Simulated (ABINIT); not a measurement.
# TcRh (P1) in ABINIT: tuning mixer

Aim: find the choice of mixer that runs TcRh fastest, at PBE. This setting moves, with any that are tied to it; all else stays.

All numbers are computed with ABINIT 10.8.3 (patched build); they aren't measurements. Logs are shortened: lines on timing, memory, paths and dates and some standing lists are left out, and cuts for length are marked. The log counts tension as positive stress, the text compression.

### Step 1. The cell of the first run

The typed cell holds 2 atoms: a = 2.722 Å, b = 2.722 Å, c = 4.331 Å, α = 90.00°, β = 90.00°, γ = 120.00°.

The cell comes from a database or a generator and needn't be the stable form of this composition.

The cell isn't the ideal one: atoms moved at random, drawn with an rms of 0.05 Å.

### Step 2. With mixer iscf 7

The input, run.abi:

```
# Pseudopotentials
pp_dirpath "./"
pseudos "Rh.upf, Tc.upf"

# Structure
acell 2.7220553811 2.722055381 4.33112609 Angstrom
rprim
     1.0000000000     0.0000000000     0.0000000000
    -0.5000000000     0.8660254038     0.0000000000
     0.0000000000     0.0000000000     1.0000000000
ntypat 2
znucl 45 43
natom 2
typat 1 2
xred
    -0.0208090000    -0.0282960000     0.4969900000
     0.6501750000     0.3263020000    -0.0081830000
chkprim 0
chksymtnons 0
tolsym 1.0e-6

# Plane-wave basis
ecut 44.0

# k points
kptopt 1
ngkpt 6 6 3
nshiftk 1
shiftk 0.0 0.0 0.0

# Exchange and correlation
ixc 11

# Bands and occupations
nband 20
occopt 6
tsmear 0.00367493

# SCF cycle
nstep 80
tolvrs 1.0e-10
iscf 7

# Output
iomode 3
prtwf 0
prtden 0
prteig 0
prtebands 0
enunit 2
```

Potentials or basis: PseudoDojo NC SR PBE v0.4 stringent.

On the command line:

```bash
> mpirun --bind-to none -np 8 abinit run.abi > log 2>&1
```

Wall time 22 s (8 MPI ranks of Arm Neoverse N1, host not shared); peak memory 0.56 GiB.

It converged, with:

| Item | Value |
| --- | --- |
| Free energy | -5500.6182 eV |
| Pressure | 5.8 GPa |
| Largest force | 0.372 eV/Å |
| Band gap on the k mesh | none (metal or under the smearing width) |
| Valence electrons inside the program's atomic spheres | Rh 14.08; Tc 11.67 |

### Step 3. With mixer iscf 17

Changes to run.abi since step 2:

```diff
@@ -41,3 +41,3 @@
 tolvrs 1.0e-10
-iscf 7
+iscf 17
```

Potentials or basis: PseudoDojo NC SR PBE v0.4 stringent.

On the command line:

```bash
> mpirun --bind-to none -np 8 abinit run.abi > log 2>&1
```

It took 24 s on 8 MPI ranks of Arm Neoverse N1, host not shared; peak memory 0.56 GiB.

Results (log left out):

```yaml
Free_energy: -5500.6182 eV
Pressure: 5.8 GPa
Largest_force: 0.372 eV/Å
Band_gap_on_the_k_mesh: none (metal or under the smearing width)
Valence_electrons_inside_the_program's_atomic_spheres: Rh 14.08; Tc 11.67
```

### Step 4. With mixer iscf 7, npulayit 3

Changes to run.abi since step 3:

```diff
@@ -41,3 +41,4 @@
 tolvrs 1.0e-10
-iscf 17
+iscf 7
+npulayit 3
```

On the command line:

```bash
> mpirun --bind-to none -np 8 abinit run.abi > log 2>&1
```

It took 22 s on 8 MPI ranks of Arm Neoverse N1, host not shared; peak memory 0.56 GiB.

The run converged. Its results:

```
Free energy                                           : -5500.6182 eV
Pressure                                              : 5.8 GPa
Largest force                                         : 0.372 eV/Å
Band gap on the k mesh                                : none (metal or under the smearing width)
Valence electrons inside the program's atomic spheres : Rh 14.08; Tc 11.67
```

### Step 5. With mixer iscf 17, npulayit 3

Changes to run.abi since step 4:

```diff
@@ -41,3 +41,3 @@
 tolvrs 1.0e-10
-iscf 7
+iscf 17
 npulayit 3
```

On the command line:

```bash
> mpirun --bind-to none -np 8 abinit run.abi > log 2>&1
```

Wall time 24 s (8 MPI ranks of Arm Neoverse N1, host not shared); peak memory 0.56 GiB.

It converged, with:

```
Free energy                                           : -5500.6182 eV
Pressure                                              : 5.8 GPa
Largest force                                         : 0.372 eV/Å
Band gap on the k mesh                                : none (metal or under the smearing width)
Valence electrons inside the program's atomic spheres : Rh 14.08; Tc 11.67
```

### Step 6. With mixer iscf 7, npulayit 15

Changes to run.abi since step 5:

```diff
@@ -41,4 +41,4 @@
 tolvrs 1.0e-10
-iscf 17
-npulayit 3
+iscf 7
+npulayit 15
```

Potentials or basis: PseudoDojo NC SR PBE v0.4 stringent.

On the command line:

```bash
> mpirun --bind-to none -np 8 abinit run.abi > log 2>&1
```

It took 24 s on 8 MPI ranks of Arm Neoverse N1, host not shared; peak memory 0.56 GiB.

It converged, with:

| Quantity | Value |
| --- | --- |
| Free energy | -5500.6182 eV |
| Pressure | 5.8 GPa |
| Largest force | 0.372 eV/Å |
| Band gap on the k mesh | none (metal or under the smearing width) |
| Valence electrons inside the program's atomic spheres | Rh 14.08; Tc 11.67 |

### Step 7. With mixer iscf 17, npulayit 15

Changes to run.abi since step 6:

```diff
@@ -41,3 +41,3 @@
 tolvrs 1.0e-10
-iscf 7
+iscf 17
 npulayit 15
```

On the command line:

```bash
> mpirun --bind-to none -np 8 abinit run.abi > log 2>&1
```

It took 25 s on 8 MPI ranks of Arm Neoverse N1, host not shared; peak memory 0.56 GiB.

Results (log left out):

* Free energy: -5500.6182 eV
* Pressure: 5.8 GPa
* Largest force: 0.372 eV/Å
* Band gap on the k mesh: none (metal or under the smearing width)
* Valence electrons inside the program's atomic spheres: Rh 14.08; Tc 11.67

### Step 8. With mixer iscf 3

Changes to run.abi since step 7:

```diff
@@ -41,4 +41,3 @@
 tolvrs 1.0e-10
-iscf 17
-npulayit 15
+iscf 3
```

On the command line:

```bash
> mpirun --bind-to none -np 8 abinit run.abi > log 2>&1
```

It took 67 s on 8 MPI ranks of Arm Neoverse N1, host not shared; peak memory 0.56 GiB.

It converged, with:

| Item | Value |
| --- | --- |
| Free energy | -5500.6182 eV |
| Pressure | 5.8 GPa |
| Largest force | 0.372 eV/Å |
| Band gap on the k mesh | none (metal or under the smearing width) |
| Valence electrons inside the program's atomic spheres | Rh 14.08; Tc 11.67 |

### Step 9. With mixer iscf 4

Changes to run.abi since step 8:

```diff
@@ -41,3 +41,3 @@
 tolvrs 1.0e-10
-iscf 3
+iscf 4
```

Potentials or basis: PseudoDojo NC SR PBE v0.4 stringent.

On the command line:

```bash
> mpirun --bind-to none -np 8 abinit run.abi > log 2>&1
```

Wall time 28 s (8 MPI ranks of Arm Neoverse N1, host not shared); peak memory 0.56 GiB.

It converged, with:

| Property | Result |
| --- | --- |
| Free energy | -5500.6182 eV |
| Pressure | 5.8 GPa |
| Largest force | 0.372 eV/Å |
| Band gap on the k mesh | none (metal or under the smearing width) |
| Valence electrons inside the program's atomic spheres | Rh 14.08; Tc 11.67 |

### Step 10. With mixer iscf 13

Changes to run.abi since step 9:

```diff
@@ -41,3 +41,3 @@
 tolvrs 1.0e-10
-iscf 4
+iscf 13
```

On the command line:

```bash
> mpirun --bind-to none -np 8 abinit run.abi > log 2>&1
```

Wall time 43 s (8 MPI ranks of Arm Neoverse N1, host not shared); peak memory 0.56 GiB.

The run converged. Its results:

| Property | Result |
| --- | --- |
| Free energy | -5500.6182 eV |
| Pressure | 5.8 GPa |
| Largest force | 0.372 eV/Å |
| Band gap on the k mesh | none (metal or under the smearing width) |
| Valence electrons inside the program's atomic spheres | Rh 14.08; Tc 11.67 |

### Step 11. With mixer iscf 14

Changes to run.abi since step 10:

```diff
@@ -41,3 +41,3 @@
 tolvrs 1.0e-10
-iscf 13
+iscf 14
```

Potentials or basis: PseudoDojo NC SR PBE v0.4 stringent.

On the command line:

```bash
> mpirun --bind-to none -np 8 abinit run.abi > log 2>&1
```

run.abo:

```text
.Version 10.8.3 of ABINIT
 Symmetries : space group P1 (#  1); Bravais aP (primitive triclinic)
================================================================================
 Values of the parameters that define the memory need of the present run
     intxc =       0    ionmov =       0      iscf =      14    lmnmax =       6
     lnmax =       6     mgfft =      50  mpssoang =       3    mqgrid =    3001
     natom =       2  nloc_mem =       1    nspden =       1   nspinor =       1
    nsppol =       1      nsym =       1    n1xccc =    2501    ntypat =       2
    occopt =       6   xclevel =       2
       mpw =        2622          nfft =       51200          nkpt =          56
================================================================================
================================================================================

--------------------------------------------------------------------------------
------------- Echo of variables that govern the present computation ------------
--------------------------------------------------------------------------------
 -outvars: echo values of preprocessed input variables --------
            acell      5.1439391698E+00  5.1439391696E+00  8.1846421269E+00 Bohr
              amu      1.02905500E+02  9.89062000E+01
          chkprim           0
      chksymtnons           0
             ecut      4.40000000E+01 Hartree
           enunit           2
             iscf          14
                       outvar_i_n : Printing only first  50 k-points.
              ixc          11
                       outvar_i_n : Printing only first  50 k-points.
         kptrlatt        6    0    0      0    6    0      0    0    3
          kptrlen      2.45539264E+01
            natom           2
            nband          20
            ngfft          32      32      50
             nkpt          56
            nstep          80
             nsym           1
           ntypat           2
                       prtocc : prtvol=0, do not print more k-points.
           occopt           6
           prtden           0
        prtebands           0
           prteig           0
            prtwf           0
            rprim      1.0000000000E+00  0.0000000000E+00  0.0000000000E+00
                      -5.0000000000E-01  8.6602540380E-01  0.0000000000E+00
                       0.0000000000E+00  0.0000000000E+00  1.0000000000E+00
          spgroup           1
           tolsym      1.00000000E-06
           tolvrs      1.00000000E-10
           tsmear      3.67493000E-03 Hartree
            typat      1  2
                       outvars : Printing only first  50 k-points.
           xangst     -1.8131610895E-02 -6.6704116351E-02  2.1525263555E+00
                       1.3257062999E+00  7.6921425549E-01 -3.5441604794E-02
            xcart     -3.4263778813E-02 -1.2605251137E-01  4.0676852906E+00
                       2.5052218303E+00  1.4536042750E+00 -6.6974926524E-02
             xred     -2.0809000000E-02 -2.8296000000E-02  4.9699000000E-01
[... 115 lines left out ...]
      -0.020809000000     -0.028296000000      0.496990000000
       0.650175000000      0.326302000000     -0.008183000000
 rms dE/dt=  2.9397E-02; max dE/dt=  4.3530E-02; dE/dt below (all hartree)
    1       0.008949671874     -0.024850727250      0.043529829341
    2      -0.008948997920      0.024850529542     -0.043530122298

 cartesian coordinates (angstrom) at end:
    1     -0.01813161089492    -0.06670411635061     2.15252635546910
    2      1.32570629994116     0.76921425549322    -0.03544160479447

 cartesian forces (hartree/bohr) at end:
    1     -0.00173978241218     0.00457395243205    -0.00531849470567
    2      0.00173978241218    -0.00457395243205     0.00531849470567
 frms,max,avg= 4.1726998E-03 5.3184947E-03  -6.551E-08 -1.563E-08  1.790E-08 h/b

 cartesian forces (eV/Angstrom) at end:
    1     -0.08946320865415     0.23520209075406    -0.27348799381301
    2      0.08946320865415    -0.23520209075406     0.27348799381301
 frms,max,avg= 2.1456885E-01 2.7348799E-01  -3.369E-06 -8.038E-07  9.203E-07 e/A
 length scales=  5.143939169833  5.143939169644  8.184642126874 bohr
              =  2.722055381100  2.722055381000  4.331126090000 angstroms
 Fermi (or HOMO) energy (hartree) =   0.64555   Average Vxc (hartree)=  -0.52721
 Eigenvalues (hartree) for nkpt=  56  k points:
 kpt#   1, nband= 20, wtk=  0.00926, kpt=  0.0000  0.0000  0.0000 (reduced coord)
  -2.25195   -1.81746   -1.07690   -1.06003   -1.05956   -0.79221   -0.76853   -0.76837
   0.36043    0.42647    0.54433    0.54525    0.55950    0.58407    0.59172    0.59768
   0.59917    0.69312    0.70014    0.71004
      occupation numbers for kpt#   1
   2.00000    2.00000    2.00000    2.00000    2.00000    2.00000    2.00000    2.00000
   2.00000    2.00000    2.00000    2.00000    2.00000    2.00000    2.00000    2.00000
   2.00000    0.00000    0.00000    0.00000
 prteigrs : prtvol=0 or 1, do not print more k-points.

 Fermi (or HOMO) energy (eV) =  17.56624   Average Vxc (eV)= -14.34604
 Eigenvalues (   eV  ) for nkpt=  56  k points:
 kpt#   1, nband= 20, wtk=  0.00926, kpt=  0.0000  0.0000  0.0000 (reduced coord)
 -61.27864  -49.45558  -29.30406  -28.84493  -28.83214  -21.55714  -20.91275  -20.90851
   9.80774   11.60471   14.81191   14.83695   15.22470   15.89329   16.10157   16.26364
  16.30415   18.86086   19.05176   19.32109
 prteigrs : prtvol=0 or 1, do not print more k-points.

--- !EnergyTerms
iteration_state     : {dtset: 1, }
comment             : Components of total free energy in Hartree
kinetic             :  6.58211541385747E+01
hartree             :  3.02987396338072E+01
xc                  : -3.25232511642782E+01
Ewald energy        : -1.62960875262770E+02
psp_core            :  6.34085793628889E+00
local_psp           : -1.26596786999253E+02
non_local_psp       :  1.74761241859372E+01
internal            : -2.02144037531694E+02
'-kT*entropy'       :  4.90492452723856E-05
total_energy        : -2.02143988482448E+02
...

--- !EnergyTermsDC
iteration_state     : {dtset: 1, }
comment             : '"Double-counting" decomposition of free energy'
band_energy         : -1.07489595783319E+01
Ewald energy        : -1.62960875262770E+02
psp_core            :  6.34085793628889E+00
xc_dc               : -3.47750607727012E+01
internal            : -2.02144037677515E+02
'-kT*entropy'       :  4.90492452723856E-05
total_energy_dc     : -2.02143988628269E+02
...

 Cartesian components of stress tensor (hartree/bohr^3)
  sigma(1 1)= -1.68203549E-04  sigma(3 2)=  4.77198353E-06
  sigma(2 2)= -2.96724901E-04  sigma(3 1)= -1.34565157E-06
  sigma(3 3)= -1.23143663E-04  sigma(2 1)= -1.85161724E-05

-Cartesian components of stress tensor (GPa)         [Pressure=  5.7672E+00 GPa]
- sigma(1 1)= -4.94871928E+00  sigma(3 2)=  1.40396603E-01
- sigma(2 2)= -8.72994799E+00  sigma(3 1)= -3.95904360E-02
- sigma(3 3)= -3.62301165E+00  sigma(2 1)= -5.44764599E-01

== END DATASET(S) ==============================================================
================================================================================

 -outvars: echo values of variables after computation  --------
            acell      5.1439391698E+00  5.1439391696E+00  8.1846421269E+00 Bohr
           etotal     -2.0214398863E+02
            fcart     -1.7397824122E-03  4.5739524321E-03 -5.3184947057E-03
                       1.7397824122E-03 -4.5739524321E-03  5.3184947057E-03
            rprim      1.0000000000E+00  0.0000000000E+00  0.0000000000E+00
                      -5.0000000000E-01  8.6602540380E-01  0.0000000000E+00
                       0.0000000000E+00  0.0000000000E+00  1.0000000000E+00
           strten     -1.6820354942E-04 -2.9672490117E-04 -1.2314366299E-04
                       4.7719835350E-06 -1.3456515693E-06 -1.8516172378E-05
           xangst     -1.8131610895E-02 -6.6704116351E-02  2.1525263555E+00
                       1.3257062999E+00  7.6921425549E-01 -3.5441604794E-02
             xred     -2.0809000000E-02 -2.8296000000E-02  4.9699000000E-01
                       6.5017500000E-01  3.2630200000E-01 -8.1830000000E-03
 Calculation completed.
```

Run time: 26 s. Hardware: 8 MPI ranks of Arm Neoverse N1, host not shared; peak memory 0.56 GiB.

Results:

| Property | Result |
| --- | --- |
| Free energy | -5500.6182 eV |
| Pressure | 5.8 GPa |
| Largest force | 0.372 eV/Å |
| Band gap on the k mesh | none (metal or under the smearing width) |
| Valence electrons inside the program's atomic spheres | Rh 14.08; Tc 11.67 |

### Step 12. With mixer iscf 2

Changes to run.abi since step 11:

```diff
@@ -41,3 +41,3 @@
 tolvrs 1.0e-10
-iscf 14
+iscf 2
```

Potentials or basis: PseudoDojo NC SR PBE v0.4 stringent.

On the command line:

```bash
> mpirun --bind-to none -np 8 abinit run.abi > log 2>&1
```

It took 1.9 min on 8 MPI ranks of Arm Neoverse N1, host not shared; peak memory 0.56 GiB.

The run did not converge.

### Step 13. With mixer iscf 12

Changes to run.abi since step 12:

```diff
@@ -41,3 +41,3 @@
 tolvrs 1.0e-10
-iscf 2
+iscf 12
```

On the command line:

```bash
> mpirun --bind-to none -np 8 abinit run.abi > log 2>&1
```

Wall time 1.9 min (8 MPI ranks of Arm Neoverse N1, host not shared); peak memory 0.56 GiB.

No converged result was reached.

### Step 14. The series at a glance

```csv
mixer,energy less the last converged row (meV/atom),SCF cycles,wall time (s)
iscf 7,0.00,12,22
iscf 17,0.00,13,24
"iscf 7, npulayit 3",0.00,12,22
"iscf 17, npulayit 3",0.00,13,24
"iscf 7, npulayit 15",0.00,13,24
"iscf 17, npulayit 15",0.00,14,25
iscf 3,0.00,46,67
iscf 4,0.00,16,28
iscf 13,0.00,28,43
iscf 14,0.00,15,26
iscf 2,not converged,-,-
iscf 12,not converged,-,-
```

Fastest here: iscf 7 (22 s), level within noise with iscf 17, iscf 7, npulayit 3, iscf 17, npulayit 3, iscf 7, npulayit 15, iscf 17, npulayit 15, iscf 14; slowest of those that converged: iscf 3 (67 s). These are single runs, one after another on one machine, so differences under about a fifth mean little.

Caveats: all runs use coarse meshes.
